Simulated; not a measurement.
**K2LiAlF6: a trial structure relaxed**

Aim: relax K2LiAlF6 from this start, structure reported for this formula (Fm-3m, No. 225), and see where it ends.

Computed with an electronic-structure code (DFT PBE, scalar-relativistic, plane waves, PAW, unless a step's input says otherwise).

### 1 The system as given

Symmetry: Fm-3m, No. 225, cubic system. The conventional cell has a = 7.842 Å, b = 7.842 Å, c = 7.842 Å, α = 90.00°, β = 90.00°, γ = 90.00°. Around K (site symmetry -43m) lie 12 F at 2.78 Å. Li (site symmetry m-3m) is surrounded by 6 F at 2.11 Å. Around Al (site symmetry m-3m) lie 6 F at 1.81 Å. F (site symmetry 4mm) is surrounded by 1 Al at 1.81 Å and 1 Li at 2.11 Å.

As a file:

```xyz
10
Lattice="0.0000 3.9210 3.9210 3.9210 0.0000 3.9210 3.9210 3.9210 0.0000" Properties=species:S:1:pos:R:3 pbc="T T T"
K     1.9605    1.9605    1.9605
K     5.8815    5.8815    5.8815
Li    3.9210    3.9210    3.9210
Al    0.0000    0.0000    0.0000
F     1.8123    3.9210    3.9210
F     3.9210    1.8123    3.9210
F     6.0297    3.9210    3.9210
F     3.9210    6.0297    3.9210
F     3.9210    3.9210    1.8123
F     3.9210    3.9210    6.0297
```

### 2 Probe: one point at the start

Contents of input.yaml:

```yaml
crystal:
  lattice:
    - [0.0, 3.921, 3.921]
    - [3.921, 0.0, 3.921]
    - [3.921, 3.921, 0.0]
  atoms:
    - { symbol: K, position: [0.25, 0.25, 0.25] }
    - { symbol: K, position: [0.75, 0.75, 0.75] }
    - { symbol: Li, position: [0.5, 0.5, 0.5] }
    - { symbol: Al, position: [0.0, 0.0, 0.0] }
    - { symbol: F, position: [0.7689, 0.2311, 0.2311] }
    - { symbol: F, position: [0.2311, 0.7689, 0.2311] }
    - { symbol: F, position: [0.2311, 0.7689, 0.7689] }
    - { symbol: F, position: [0.7689, 0.2311, 0.7689] }
    - { symbol: F, position: [0.2311, 0.2311, 0.7689] }
    - { symbol: F, position: [0.7689, 0.7689, 0.2311] }
basis:
  ecutwfc: 420
kpoints:
  mp_grid: { grid: [4, 4, 4] }
hamiltonian:
  xc: pbe
scf:
  occupations: { method: gaussian, width: 0.1 }
  lower_state_search: "off"
output:
  forces: true
  stress: true
  eigenvalues: true
```

Started as:

```sh
$ dft run input.yaml --threads 1 --pin off --max-ram 2560MiB --backend cpu --events-out ev --progress --plain --runs-dir out
```

What it wrote, cut to the lines that bear on the results:

```text
[...]
SCF converged after 6 iterations
Free energy (F): -8683.203547 eV
[...]
E sigma→0 (E₀):  -8683.203547 eV
Fermi energy:    6.272791 eV
[...]
--- Forces (eV/Å), atoms counted from 1 ---
  atom   1  K     -0.00000000    -0.00000000     0.00000000
  atom   2  K      0.00000000    -0.00000000     0.00000000
  atom   3  Li     0.00000000    -0.00000000     0.00000000
  atom   4  Al     0.00000000     0.00000000    -0.00000000
  atom   5  F      0.44787951    -0.00000000    -0.00000000
  atom   6  F      0.00000000     0.44787951     0.00000000
  atom   7  F     -0.44787951     0.00000000     0.00000000
  atom   8  F     -0.00000000    -0.44787951     0.00000000
[...]
--- Stress (GPa, compression-positive) ---
        4.352234       0.000000       0.000000
        0.000000       4.352234       0.000000
        0.000000       0.000000       4.352234
  P = ⅓ Tr σ = 4.3522 GPa (43.522 kbar)
--- Band table (eV; the first three rows and the last of 8) ---
[...]
```

Run time: 2.9 s. Hardware: 1 thread of Arm Neoverse V1, shared host; peak memory 0.37 GiB.

The probe gives pressure 4.4 GPa, largest force 0.45 eV/Å, gap on this mesh 7.88 eV. Stress or forces are large, so a loose relaxation on a coarse mesh comes first.

(Part 1 of 3 ends here.)
